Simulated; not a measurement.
# Ga3SiAs3H: a series of runs, part 2 of 2

Runs on Ga3SiAs3H, each read by itself: gap and moments.

DFT PBEsol, scalar-relativistic, plane waves, PAW. The steps go on from the part before.

## Step 3: SiH put at a hollow Ga-Ga site

File input.yaml:

```yaml
crystal:
  lattice:
    - [4.0010046526, 0.0, 0.0]
    - [0.0, 4.0010046526, 0.0]
    - [0.0, 0.0, 27.5028438035]
  atoms:
    - { symbol: As, position: [0.0, 0.5, 0.309058949] }
    - { symbol: Ga, position: [0.5, 0.5, 0.3604924942] }
    - { symbol: As, position: [0.5, 0.0, 0.4119260394] }
    - { symbol: Ga, position: [0.0, 0.0, 0.462224952] }
    - { symbol: As, position: [0.0, 0.5, 0.5150447384] }
    - { symbol: Ga, position: [0.5, 0.5, 0.5684743175] }
    - { symbol: Si, position: [0.0, 1.0, 0.5568391571], spin: 1.0 }
    - { symbol: H, position: [0.0205903341, 0.8767393321, 0.6088337803] }
basis:
  ecutwfc: 420
kpoints:
  mp_grid: { grid: [7, 7, 1] }
hamiltonian:
  xc: pbesol
scf:
  occupations: { method: gaussian, width: 0.05 }
output:
  forces: true
  eigenvalues: true
  populations: true
  write_density: true
  write_potential: true
  elf: true
  volumetric_format: npy
magnetization:
  spin_polarized: true
relax:
  adjacent_minimum: "off"
  f_tol: 0.03
  max_steps: 70
  constraints: [{ sites: [0, 1, 2] }]
efield:
  axis: 3
  dipole_correction: true
  ramp_width: 0.04
```

The run is started by

```bash
dft run input.yaml --threads 4 --pin off --max-ram 10240MiB --backend cpu --events-out ev --progress --plain --runs-dir out
```

Log:

```text
Warning: RAYON_NUM_THREADS=4 ignored (pool sized by the plan → 4); use --threads N
Engine: dft, x86_64-unknown-linux-gnu
Pseudopotentials: kind: paw
Pseudopotential: As, paw, valence charge 15, recommended cutoff 420 eV (normal), As.paw
Pseudopotential: Ga, paw, valence charge 13, recommended cutoff 420 eV (normal), Ga.paw
Pseudopotential: Si, paw, valence charge 4, recommended cutoff 420 eV (normal), Si.paw
Pseudopotential: H, paw, valence charge 1, recommended cutoff 420 eV (normal), H.paw
Functional definition: PBEsol
  exchange = pbesol_x
  correlation = pbesol_c
Crystal: 8 atoms, lattice volume = 440.267 Å³
Basis set: ecut = 420 eV, 8619 PW (Γ), exchange–correlation on 54×54×384 points (8 copies of the dense FFT grid, shifted against one another)
Bands: 54, of which v1, the nominal top of the filled ones, is band 45 counted from 1 (44 counted from 0)
Symmetry: 1 space group operations
k-points: 25 of 49 (time reversal used)
Non-local potential: As, projectors of the file, l = 0: 2, l = 1: 2, l = 2: 3, l = 3: 1
Non-local potential: Ga, projectors of the file, l = 0: 2, l = 1: 2, l = 2: 3, l = 3: 1
Non-local potential: Si, projectors of the file, l = 0: 2, l = 1: 2, l = 2: 2
Non-local potential: H, projectors of the file, l = 0: 2, l = 1: 1
PAW form: soft (Blöchl's): semilocal exchange-correlation on the pseudo side does not see the compensation charge
PAW frozen core: As, regenerated for the run's functional, and the local potential with it (the file was generated under x = pbe(κ = 0.804, μ = 0.2195149727645171), c = pbe(β = 0.06672455060314922))
PAW frozen core: Ga, regenerated for the run's functional, and the local potential with it (the file was generated under x = pbe(κ = 0.804, μ = 0.2195149727645171), c = pbe(β = 0.06672455060314922))
PAW frozen core: Si, regenerated for the run's functional, and the local potential with it (the file was generated under x = pbe(κ = 0.804, μ = 0.2195149727645171), c = pbe(β = 0.06672455060314922))
PAW one-centre angular grid: As, 590 points (default); XC on 64 Gauss nodes
PAW one-centre angular grid: Ga, 590 points (default); XC on 64 Gauss nodes
PAW one-centre angular grid: Si, 110 points (default); XC on 64 Gauss nodes
PAW one-centre angular grid: H, 110 points (default); XC on 64 Gauss nodes
Initial density: superposition of atomic densities (neutral atoms: chi_scale 0, normalization atom)
Starting moments: Σ|m| = 1 μB on 1 of 8 sites
Initial wavefunctions: pseudopotential atomic-orbital guess
Functional: x = pbesol(κ = 0.804, μ = 0.12345679012345678), c = pbesol(β = 0.046)
SCF iter   1: F=—  HF=-26302.968240 eV  |F-HF|=—  |Δ(HF+E_count)|=         —  Δρ=1.19e-2 (↑1.12e-2 ↓1.19e-2)  dr2=2.77e0  dr2_m=6.21e-2  M=0.174 μB ∫|m|=0.267 μB  β_m=0.30  ethr=3.10e-3  p=0.000 e·Å  D=1.45e-6 V/Å  ΔV_dip=-0.00 eV  dr2_dipole=2.54e-1  V_vac-E_F(+/−)=6.28/6.28 eV  ⟨swp⟩=8.0  Hψ=11850  notcnv=0  defer=7
efield: sawtooth ramp at fractional position 0.9389 (placed from the atoms, in the widest stretch of the axis that holds none; the zero of the levels goes with the place), width 0.0400; the density the first Hamiltonian is built on has a dipole p = 0.000 e·Å; the dipole correction subtracts the counter field D = 1.45e-6 V/Å, which shifts the + side's vacuum level by -0.00 eV against the − side's; the planar-averaged density in the ramp window peaks in size at 5.6e-6 e/Å³
preconditioner: auto → LDOS  [metal: Δε(μ)=0.030 eV  Ē_g=12.943 eV  σ=0.050 eV  W_gap=0.31  n_scr=70 (ndim 8)  ℏωp=13.6 eV  f_vac=0.604  D(μ)=2.08/eV (n_scr^D=8)]
spin=Collinear: LDOS preconditioning applied to the charge; magnetization (m = ρ↑ − ρ↓) channel mixes plain (no charge-response kernel on spin).
SCF iter   2: F=—  HF=-26302.575700 eV  |F-HF|=—  |Δ(HF+E_count)|=   3.93e-1  Δρ=8.36e-3 (↑7.76e-3 ↓8.36e-3)  dr2=1.03e0  dr2_m=3.41e-2  M=0.176 μB ∫|m|=0.231 μB  β_m=0.30  ethr=3.10e-3  p=0.037 e·Å  D=1.50e-2 V/Å  ΔV_dip=-0.41 eV  dr2_dipole=2.96e-2  V_vac-E_F(+/−)=5.80/6.21 eV  ⟨swp⟩=2.0  Hψ=3453  notcnv=0  defer=158  κ⁻¹=1.0e0(r=1)
SCF iter   3: F=—  HF=-26302.375022 eV  |F-HF|=—  |Δ(HF+E_count)|=   2.01e-1  Δρ=4.21e-3 (↑3.81e-3 ↓4.21e-3)  dr2=2.27e-1  dr2_m=1.78e-2  M=0.229 μB ∫|m|=0.251 μB  β_m=0.30  ethr=1.16e-3  p=0.078 e·Å  D=3.20e-2 V/Å  ΔV_dip=-0.88 eV  dr2_dipole=1.96e-2  V_vac-E_F(+/−)=5.16/6.04 eV  ⟨swp⟩=2.7  Hψ=3591  notcnv=0  defer=158  κ⁻¹=1.4e-2(r=2)
SCF iter   4: F=—  HF=-26302.367109 eV  |F-HF|=—  |Δ(HF+E_count)|=   7.91e-3  Δρ=2.21e-3 (↑2.06e-3 ↓2.21e-3)  dr2=4.93e-2  dr2_m=1.13e-2  M=0.143 μB ∫|m|=0.171 μB  β_m=0.30  ethr=2.55e-4  p=0.086 e·Å  D=3.54e-2 V/Å  ΔV_dip=-0.97 eV  dr2_dipole=4.47e-3  V_vac-E_F(+/−)=4.90/5.88 eV  ⟨swp⟩=2.9  Hψ=3851  notcnv=0  defer=158  κ⁻¹=2.3e-3(r=3)
SCF iter   5: F=—  HF=-26302.367795 eV  |F-HF|=—  |Δ(HF+E_count)|=   6.86e-4  Δρ=1.51e-3 (↑1.51e-3 ↓1.48e-3)  dr2=9.04e-3  dr2_m=6.32e-3  M=0.147 μB ∫|m|=0.166 μB  β_m=0.30  ethr=5.54e-5  p=0.098 e·Å  D=4.03e-2 V/Å  ΔV_dip=-1.11 eV  dr2_dipole=4.86e-4  V_vac-E_F(+/−)=4.74/5.85 eV  ⟨swp⟩=2.2  Hψ=4579  notcnv=0  defer=164  κ⁻¹=8.1e-4(r=4)
SCF iter   6: F=—  HF=-26302.375230 eV  |F-HF|=—  |Δ(HF+E_count)|=   7.43e-3  Δρ=1.04e-3 (↑9.74e-4 ↓1.04e-3)  dr2=2.32e-3  dr2_m=3.90e-3  M=0.120 μB ∫|m|=0.138 μB  β_m=0.30  ethr=1.02e-5  p=0.098 e·Å  D=4.03e-2 V/Å  ΔV_dip=-1.11 eV  dr2_dipole=5.78e-4  V_vac-E_F(+/−)=4.76/5.86 eV  ⟨swp⟩=2.0  Hψ=3510  notcnv=0  defer=166  κ⁻¹=9.5e-5(r=5)
SCF iter   7: F=—  HF=-26302.378446 eV  |F-HF|=—  |Δ(HF+E_count)|=   3.22e-3  Δρ=7.81e-4 (↑7.63e-4 ↓7.81e-4)  dr2=9.67e-4  dr2_m=2.37e-3  M=0.106 μB ∫|m|=0.121 μB  β_m=0.53  ethr=2.61e-6  p=0.100 e·Å  D=4.11e-2 V/Å  ΔV_dip=-1.13 eV  dr2_dipole=3.46e-4  V_vac-E_F(+/−)=4.73/5.86 eV  ⟨swp⟩=2.1  Hψ=3242  notcnv=0  defer=158
Mixer restart at iter 7: flushing history
spin-set hold released at iteration 7 (site moments contracting): the magnetisation degrees of freedom join the quasi-Newton model from the next iteration; the mixer history was flushed
SCF iter   8: F=—  HF=-26302.381970 eV  |F-HF|=—  |Δ(HF+E_count)|=   3.52e-3  Δρ=4.91e-4 (↑4.91e-4 ↓4.90e-4)  dr2=1.48e-3  dr2_m=9.44e-4  M=0.081 μB ∫|m|=0.092 μB  β_m=0.58  ethr=1.09e-6  p=0.100 e·Å  D=4.12e-2 V/Å  ΔV_dip=-1.13 eV  dr2_dipole=5.79e-4  V_vac-E_F(+/−)=4.72/5.86 eV  ⟨swp⟩=2.0  Hψ=3278  notcnv=0  defer=158
density mixer auto → msr1: a metal under ldos (density of states about μ 0.74 of a free-electron gas's, 70 screened modes)
SCF iter   9: F=—  HF=-26302.383986 eV  |F-HF|=—  |Δ(HF+E_count)|=   2.02e-3  Δρ=2.11e-4 (↑2.11e-4 ↓1.96e-4)  dr2=8.02e-4  dr2_m=1.57e-4  M=0.051 μB ∫|m|=0.057 μB  β_m=0.79  ethr=1.09e-6  p=0.101 e·Å  D=4.16e-2 V/Å  ΔV_dip=-1.14 eV  dr2_dipole=3.14e-4  V_vac-E_F(+/−)=4.72/5.86 eV  ⟨swp⟩=2.1  Hψ=3351  notcnv=0  defer=150
SCF iter  10: F=—  HF=-26302.384441 eV  |F-HF|=—  |Δ(HF+E_count)|=   4.55e-4  Δρ=7.84e-5 (↑7.84e-5 ↓6.99e-5)  dr2=7.36e-5  dr2_m=1.87e-5  M=0.026 μB ∫|m|=0.029 μB  β_m=0.73  ethr=9.01e-7  p=0.102 e·Å  D=4.19e-2 V/Å  ΔV_dip=-1.15 eV  dr2_dipole=2.63e-5  V_vac-E_F(+/−)=4.71/5.87 eV  ⟨swp⟩=2.0  Hψ=3182  notcnv=0  defer=146
SCF iter  11: F=—  HF=-26302.384501 eV  |F-HF|=—  |Δ(HF+E_count)|=   5.91e-5  Δρ=3.63e-5 (↑3.59e-5 ↓3.63e-5)  dr2=4.45e-6  dr2_m=4.48e-6  M=0.015 μB ∫|m|=0.017 μB  β_m=0.71  ethr=2.53e-8  p=0.102 e·Å  D=4.21e-2 V/Å  ΔV_dip=-1.16 eV  dr2_dipole=4.66e-7  V_vac-E_F(+/−)=4.71/5.87 eV  ⟨swp⟩=21.5  Hψ=27805  notcnv=0
SCF iter  12: F=—  HF=-26302.384518 eV  |F-HF|=—  |Δ(HF+E_count)|=   1.76e-5  Δρ=1.80e-5 (↑1.80e-5 ↓1.76e-5)  dr2=2.14e-6  dr2_m=1.21e-6  M=0.008 μB ∫|m|=0.009 μB  β_m=0.86  ethr=5.00e-9  p=0.102 e·Å  D=4.21e-2 V/Å  ΔV_dip=-1.16 eV  dr2_dipole=7.48e-7  V_vac-E_F(+/−)=4.71/5.87 eV  ⟨swp⟩=14.2  Hψ=26145  notcnv=0
SCF iter  13: F=—  HF=-26302.384523 eV  |F-HF|=—  |Δ(HF+E_count)|=   5.38e-6  Δρ=9.12e-6 (↑8.93e-6 ↓9.12e-6)  dr2=4.65e-7  dr2_m=2.79e-7  M=0.004 μB ∫|m|=0.004 μB  β_m=0.83  ethr=2.41e-9  p=0.102 e·Å  D=4.21e-2 V/Å  ΔV_dip=-1.16 eV  dr2_dipole=8.47e-10  V_vac-E_F(+/−)=4.71/5.87 eV  ⟨swp⟩=13.1  Hψ=25289  notcnv=0
SCF iter  14: F=—  HF=-26302.384525 eV  |F-HF|=—  |Δ(HF+E_count)|=   1.37e-6  Δρ=2.87e-6 (↑2.31e-6 ↓2.87e-6)  dr2=5.22e-8  dr2_m=2.31e-8  M=0.001 μB ∫|m|=0.001 μB  β_m=0.83  ethr=5.22e-10  p=0.102 e·Å  D=4.21e-2 V/Å  ΔV_dip=-1.16 eV  dr2_dipole=1.25e-8  V_vac-E_F(+/−)=4.71/5.87 eV  ⟨swp⟩=12.8  Hψ=22275  notcnv=0
SCF iter  15: F=-26302.384525 eV  HF=-26302.384525 eV  |F-HF|=1.08e-8  |Δ(HF+E_count)|=   9.78e-8  Δρ=1.49e-6 (↑1.28e-6 ↓1.49e-6)  dr2=1.33e-8  dr2_m=6.93e-9  M=0.000 μB ∫|m|=0.000 μB  ethr=5.86e-11  p=0.102 e·Å  D=4.21e-2 V/Å  ΔV_dip=-1.16 eV  dr2_dipole=2.34e-10  V_vac-E_F(+/−)=4.71/5.87 eV  ⟨swp⟩=10.3  Hψ=18413  notcnv=0
WARN: the starting moments were not kept: the SCF closed with an absolute magnetisation of 4.4e-4 μB, where they sum to 1 μB in size (1 site). That is at most 0.1 of that sum. Measured as dr2_m measures the in/out step, that magnetisation stands 1.4e-8 eV from none, at or under the dr2_threshold of 2.3e-5 eV: it is no larger than a step whose dr2_m would equal this threshold. The system may hold no moment; this SCF shows only that its start led to no more than that. To try another start: raise the starting moments (crystal.atoms[].spin, magnetization.per_species, magnetization.initial_magnetization, or on a non-collinear deck that types none of these the spinor_matrix: blocks that start its atoms; where the total moment is fixed, keep their sum and leave initial_magnetization as it is; typed ones take the place of any that the run laid by itself, positive ones on a crystal's lanthanoids without a Hubbard term where scf.initial_density.shell_occupations: [] is typed) or, if the notice of its spin-set hold's release reads "site moments contracting" or "site moments show no strong build", lengthen the hold (scf.mixing.spin_hold: { on: { confirm: 4 } }). Each may lead to a state that holds a moment. A second SCF, from the converged charge density, with the starting moments and any scf.initial_density.shell_occupations laid on it anew, would have followed, and was not run: the deck does not ask for one (magnetization.retry_lost_moments is false, the default). To let it run, set magnetization.retry_lost_moments: true and run the deck again, where that key's refused combinations let it; where memory then withholds it, that run's warning says so.
SCF 1 converged in 15 iterations: F = -26302.384525 eV  dr2 = 1.33e-8
relax step   1: F+E_penalty+E_count = -26302.38452497 eV  Δ(F+E_penalty+E_count) = +0.000e0 eV  max|allowed force component| = 1.785e0 eV/Å  Δτ_max = 0.0000 Å  (15 SCF iters, dr2 threshold 2.25e-5 eV, accepted)
[... from here on, the SCF cycles and remarks between the steps are left out, and one step in 2 is shown ...]
relax step   2: F+E_penalty+E_count = -26302.83772954 eV  Δ(F+E_penalty+E_count) = -4.532e-1 eV  max|allowed force component| = 8.746e-1 eV/Å  Δτ_max = 0.1946 Å  (8 SCF iters, dr2 threshold 1.00e-4 eV, accepted)
relax step   4: F+E_penalty+E_count = -26303.37568356 eV  Δ(F+E_penalty+E_count) = -2.321e-1 eV  max|allowed force component| = 4.780e-1 eV/Å  Δτ_max = 0.1965 Å  (7 SCF iters, dr2 threshold 1.00e-4 eV, accepted)
relax step   6: F+E_penalty+E_count = -26303.77751549 eV  Δ(F+E_penalty+E_count) = -1.944e-1 eV  max|allowed force component| = 6.161e-1 eV/Å  Δτ_max = 0.1981 Å  (15 SCF iters, dr2 threshold 6.80e-5 eV, accepted)
relax step   8: F+E_penalty+E_count = -26304.07597164 eV  Δ(F+E_penalty+E_count) = -1.225e-1 eV  max|allowed force component| = 7.263e-1 eV/Å  Δτ_max = 0.1956 Å  (12 SCF iters, accepted)
relax step  10: F+E_penalty+E_count = -26304.28937836 eV  Δ(F+E_penalty+E_count) = -8.684e-2 eV  max|allowed force component| = 6.374e-1 eV/Å  Δτ_max = 0.1948 Å  (16 SCF iters, accepted)
relax step  12: F+E_penalty+E_count = -26304.37829331 eV  Δ(F+E_penalty+E_count) = -2.787e-2 eV  max|allowed force component| = 2.393e-1 eV/Å  Δτ_max = 0.2000 Å  (14 SCF iters, accepted)
relax step  14: F+E_penalty+E_count = -26304.39536936 eV  Δ(F+E_penalty+E_count) = -1.775e-3 eV  max|allowed force component| = 2.493e-2 eV/Å  Δτ_max = 0.0400 Å  (12 SCF iters, accepted)
WARN: The input density's exchange-correlation potential varies sharply where the density is thin. Do not read a vacuum level from v_tot or v_xc, or from such a field of the output density. On a cell that repeats whose density bears no net charge and no dipole along the vacuum's axis use v_es (v_loc + v_h of the components); under efield.dipole_correction with no amplitude use v_es + v_field, which holds any external_charges[].barrier, or the levels of the report's work_function block, which leave it out; under a non-zero efield.amplitude the vacuum is tilted and has no level; on a cell that repeats and bears such a dipole with no correction it is tilted too, and efield.dipole_correction with no amplitude gives each side of its ramp a level where efield: is served; in a cell that repeats whose density bears a net charge (total_charge, or a fill off its count) it is curved and has none; of a slab under crystal.periodic whose density bears no net charge use v_es, which has a level on each side, short of where the two are joined; of another it falls or rises all the way out and has none; of a slab beside external_charges read slab_vacuum_level instead, which it has where they leave it neutral. The grid or the basis barely resolves most such structure, and the values can differ between equally converged runs; as a rule a tighter scf.convergence.dr2_threshold does not remove it. Where the density itself ripples (under the LDA too) a higher basis.ecutwfc lessens it. The files hold the spikes' plane waves up to the density's cutoff. Files: v_tot and the like, and their columns of v_z.tsv (output.write_potential); v_xc and the like, and their columns of v_comp_z.tsv (output.write_potential_components); where files of the output density stand in their place, no point of their own thin density is over the threshold below, and this is of outcome.potential() and, of a run that writes arrays (npy), the arrays of these names. Measured: with its Gaussian average of σ = 0.25 Å subtracted twice, the exchange-correlation potential is over 0.1 eV at 4 of the grid points where the equally averaged density (valence and model cores) is under 1e-3 e/Å³, and 0.120 eV at the most among them, at an averaged density of 3.1e-8 e/Å³. See output.write_potential in the manual, Limitations
SCF converged after 12 iterations
Stability not checked: this state was not tested for a lower state beside it, because the mixer in use, unlike msr1, does not test its closes by its own steps (another_mixer; see scf.mixing.algorithm and scf.lower_state_search)
Magnetization: -0.0000 μB (44.5000 up, 44.5000 down)
Absolute magnetization: 0.0000 μB (∫|ρ↑−ρ↓|, with the PAW one-centre terms)
Spin contamination: 0.0000 ħ² per cell (⟨S²⟩ above its minimum at these occupations)
Per-site moments (μB) at R_I (Å): [(-3.4013576689041225e-6, 1.010668297598446), (-3.069678653170009e-8, 1.010668297598446), (-5.291105049216819e-7, 0.9974271200529089), (-3.219179638450063e-8, 0.9974271200529089), (1.0037143775322998e-7, 1.0124006968836137), (-4.521690715605135e-7, 0.9548573445235291), (8.779579541964328e-8, 0.6263004581787498), (2.5009112091486655e-7, 0.6263004581787498)]
Free energy (F): -26304.395369 eV
Harris-Foulkes:  -26304.395369 eV  (|F-HF|=4.47e-10)
Internal energy: -26304.390777 eV  (E = F + TS)
E sigma→0 (E₀):  -26304.393073 eV
Entropy (-TS):   -0.004593 eV (-0.574 meV/atom)
Fermi energy:    -0.373931 eV
Dipole field:    D = 0.072180 V/Å  (p = 0.175619 e·Å, saw-weighted, corrected)
Work function:   Φ+ = 3.9614 eV   Φ− = 5.9465 eV
Levels:          The Fermi level and band energies are counted from a zero that moves with the ramp; work functions are not
--- Per-component energies (eV) ---
  E_band       = -1683.443510
  E_kinetic    = 707.646795
  E_local      = -104646.065007  (includes V_loc(G=0)·N_el)
  E_nonlocal   = -702.695603
  E_hartree    = 51979.321792
  E_xc         = -503.241261
  E_vxc        = -467.527242  (∫ρ·V_xc dr)
  E_paw        = -11722.271407  (= ΣΔE_a)
  E_vpaw       = -535.860354  (= ΣTr[D̂ρ^β])
  E_aug_tail   = -0.001479  (compensation charges beyond the density's cutoff)
  E_efield     = 0.006338  (sawtooth field / dipole correction)
  E_vefield    = 2.414889  (∫n·V_field dr)
  E_ewald      = 38577.389276
  E_core_change = 5.519780  (= ΣΔE_core)
  E_smearing   = -0.004593  (= −TS)
  E_closure    = 0.000000  (closes the sum)
  Σ components = -26304.395369   (vs F -26304.395369, Δ=0.00e0)
--- Forces (eV/Å), atoms counted from 1 ---
  atom   1  As     0.01283026    -0.00460412     0.16048815
  atom   2  Ga    -0.00240235    -0.00312513    -0.55449206
  atom   3  As    -0.00446442     0.00595216     0.39856709
  atom   4  Ga    -0.00129688     0.00223864    -0.01035421
  atom   5  As    -0.00389432    -0.00099020     0.02493016
  atom   6  Ga     0.01126442     0.01995196    -0.00697481
  atom   7  Si    -0.00359687    -0.01718494    -0.00648290
  atom   8  H     -0.00844000    -0.00223779    -0.00569569
  max |Σ_I F_I| component: 1.43e-5 eV/Å
--- Band table (eV; the first three rows and the last of 50) ---
[... 4 lines left out ...]
--- Relaxed structure (14 steps of the walk, 14 accepted, 0 SCFs on fresh bases) ---
  F+E_penalty+E_count = -26304.39536936 eV   max|allowed force component| = 2.493e-2 eV/Å
  atoms:
    - { symbol: As, position: [0.0, 0.5, 0.30905894899999997] }
    - { symbol: Ga, position: [0.5, 0.5, 0.3604924942] }
    - { symbol: As, position: [0.5, 0.0, 0.4119260394] }
    - { symbol: Ga, position: [-0.0005130504588859397, -0.010067694640684141, 0.4613985311839064] }
    - { symbol: As, position: [0.02102584878325945, 0.4969578691118918, 0.5188443832879176] }
    - { symbol: Ga, position: [0.47929829384097955, 0.2605094562689905, 0.5671733524572435] }
    - { symbol: Si, position: [-0.261728839378303, 0.754465154917962, 0.5895539754957748] }
    - { symbol: H, position: [0.03429543780507927, 0.8225232552713296, 0.6226456460142937] }
--- Löwdin populations: 8 sites ---
  site symbol       q [e]    m [muB]
     0     As     14.9964    -0.0000
     1     Ga     13.0066    -0.0000
     2     As     14.9629    -0.0000
     3     Ga     12.9419    -0.0000
     4     As     14.9862    -0.0000
     5     Ga     13.0509    -0.0000
     6     Si      3.7831     0.0000
     7      H      1.0297     0.0000
  spilling = 0.002724 (of n_electrons = 89.000000)
```

Caution: the run may have ended on a state that is not the lowest.

It took 7.8 min on 4 threads of Intel Xeon 6975P-C (Granite Rapids), shared host; peak memory 1.6 GiB.

Density in a lattice plane of the grid's cell (edges 4.00 and 27.50 Å, at 0.000 of the third edge), which holds As and Ga and H.

Ten even steps from ' ' (0.00 e/Å³) to '@' (20.00 e/Å³):
```
            
            
            
            
            
            
            
            
            
      ::    
%%          
            
            
      @@    
            
            
            
            
            
            
```
Columns run along the first of these edges and rows up along the second, over one cell in 6 and 20 even steps from the bottom left corner. Atoms in the plane (fractional): As at (0.50, 0.31), Ga at (0.99, 0.46), As at (0.50, 0.52), H at (0.82, 0.62).

ELF in the same plane.

Values, 12 rows by 6 columns:
```
0.00 0.00 0.00 0.00 0.00 0.00
0.00 0.00 0.00 0.00 0.00 0.00
0.00 0.00 0.00 0.00 0.00 0.00
0.52 0.02 0.00 0.05 0.51 0.84
0.29 0.06 0.11 0.24 0.45 0.59
0.22 0.52 0.71 0.45 0.73 0.51
0.26 0.20 0.05 0.02 0.05 0.21
0.13 0.36 0.53 0.51 0.53 0.37
0.03 0.28 0.74 0.83 0.74 0.28
0.00 0.00 0.00 0.00 0.00 0.00
0.00 0.00 0.00 0.00 0.00 0.00
0.00 0.00 0.00 0.00 0.00 0.00
```
Columns run along the first of these edges and rows up along the second, over one cell in 6 and 12 even steps from the bottom left corner. Atoms in the plane (fractional): As at (0.50, 0.31), Ga at (0.99, 0.46), As at (0.50, 0.52), H at (0.82, 0.62).

Both are smooth fields of the valence electrons: close to the nuclei they are not physical.

The highest ELF values outside the cores: 1.00 at H; 0.95 beside Si, off the lines to its neighbours, 1.0 Å from Si; 0.93 on the Si–Ga line, 1.0 Å from Si.

## Step 4: The runs at a glance

What follows sums up all 2 parts.

| step | level | gap on the mesh (eV) | largest spin moment (μB) | time |
| --- | --- | --- | --- | --- |
| 2 | PBEsol, scalar-relativistic | metal | 0.04 | 13 min |
| 3 | PBEsol, scalar-relativistic | metal | 0.00 | 7.8 min |

A relaxation can end in another state than it starts from.

Each row holds for the state that its run reached, which need not be the ground state, so the rows aren't joined into a trend here.
